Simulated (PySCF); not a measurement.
# CH3I (methyl iodide): PBE0/def2-SVPD (core potential)

What is the vertical electron affinity of CH3I (methyl iodide) at PBE0/def2-SVPD (core potential)? 

The calculation is run with PySCF 2.14.0.

1 further run of the same task is left out (set aside as unsound or not needed).

**Measured values to compare with.**

From NIST CCCBDB, for the gas: dipole moment 1.62 D.

How close the calculation comes is told below.

## (1) The molecule

CH3I has 5 atoms, charge 0, and is taken as a singlet. As SMILES, `CI`. The coordinates come from a PBE0-D4/def2-TZVP relaxation.

Bond lengths: C1–I2 2.129 Å, C1–H3 1.086 Å, C1–H4 1.086 Å, C1–H5 1.086 Å. Angles: I2–C1–H3 107.7°, I2–C1–H4 107.7°, I2–C1–H5 107.7°, H3–C1–H4 111.2°, H3–C1–H5 111.2°, H4–C1–H5 111.2°.

## (2) The energy at PBE0/def2-SVPD (core potential)

job.py

```python
from pyscf import gto, dft

system = gto.M(
    atom=[
    ('C', (-0.044100, -0.162730, 0.153180)),
    ('I', (0.368060, 1.358130, -1.278460)),
    ('H', (0.760650, -0.889590, 0.103440)),
    ('H', (-0.088230, 0.307420, 1.130650)),
    ('H', (-0.996380, -0.613220, -0.108810)),
],
    max_memory=1860,
    ecp={'I': 'def2-svp'},
    basis='def2-svpd',
    spin=0,
    verbose=3,
)

ks = dft.RKS(system)
ks.xc = 'pbe0'
ks.grids.level = 5
ks.conv_tol = 1e-10
ks.kernel()
if not ks.converged:
    ks = ks.newton().run(ks.mo_coeff, ks.mo_occ)

e_tot = ks.e_tot
print(f'total energy: {e_tot:.8f} hartree')
```

On the command line:

```console
OMP_NUM_THREADS=1 python job.py
```

What it wrote:

```text
converged SCF energy = -337.542074575347
total energy: -337.54207458 hartree
```

Run time: 11 s. Hardware: 1 thread of Arm Neoverse V1, shared host; peak memory 0.39 GiB.

## (3) The doublet anion

run.py

```python
from pyscf import gto, dft

mol = gto.M(
    atom=[
    ('C', (-0.044100, -0.162730, 0.153180)),
    ('I', (0.368060, 1.358130, -1.278460)),
    ('H', (0.760650, -0.889590, 0.103440)),
    ('H', (-0.088230, 0.307420, 1.130650)),
    ('H', (-0.996380, -0.613220, -0.108810)),
],
    basis='def2-svpd',
    charge=-1,
    spin=1,
    ecp={'I': 'def2-svp'},
    max_memory=1860,
    verbose=3,
)

mf = dft.UKS(mol, xc='pbe0')
mf.conv_tol = 1e-10
mf.grids.level = 5
mf.kernel()
if not mf.converged:
    mf = mf.newton().run(mf.mo_coeff, mf.mo_occ)

etot = mf.e_tot
print('E(%s) = %.9f' % ('PBE0', etot))
```

On the command line:

```console
OMP_NUM_THREADS=1 python run.py
```

What it wrote:

```text
WARN: HOMO -0.674166366836156 >= LUMO -0.674166366836157

WARN: HOMO 0.207815855714719 >= LUMO 0.207817486351789

converged SCF energy = -337.518465680907  <S^2> = 0.75207017  2S+1 = 2.0020691
E(PBE0) = -337.518465681
```

It took 22 s on 1 thread of Arm Neoverse V1, shared host; peak memory 0.4 GiB.

## (4) Outcome

At PBE0/def2-SVPD (core potential):

| quantity | value |
| --- | --- |
| singlet CH3I: total energy | -337.54207 Eh |
| singlet CH3I: dipole moment | 1.69 D |
| singlet CH3I: HOMO energy | -7.30 eV |
| singlet CH3I: LUMO energy | -0.90 eV |
| singlet CH3I: HOMO–LUMO gap | 6.41 eV |
| doublet anion: total energy | -337.51847 Eh |
| doublet anion: HOMO energy (highest over α and β) | 2.04 eV |
| doublet anion: LUMO energy (lowest over α and β) | 3.71 eV |
| doublet anion: ⟨S²⟩ | 0.752 |
| vertical electron affinity (to the doublet anion) | -0.642 eV |

**Reading.** The anion lies 0.64 eV (62.0 kJ/mol) above the neutral: the electron isn't bound at this level, and such a value depends on the basis. At PBE0/def2-SVPD: Experiment gives 1.62 D for the dipole moment (NIST CCCBDB), so the computed value is 0.07 D (5 %) too high. Mulliken charges (doublet anion) run from -0.94 on I2 to +0.01 on H3; in a basis this large or diffuse they mean little. The HOMO (doublet anion) lies at positive energy, 2.04 eV; only total energies tell whether the electron is bound.
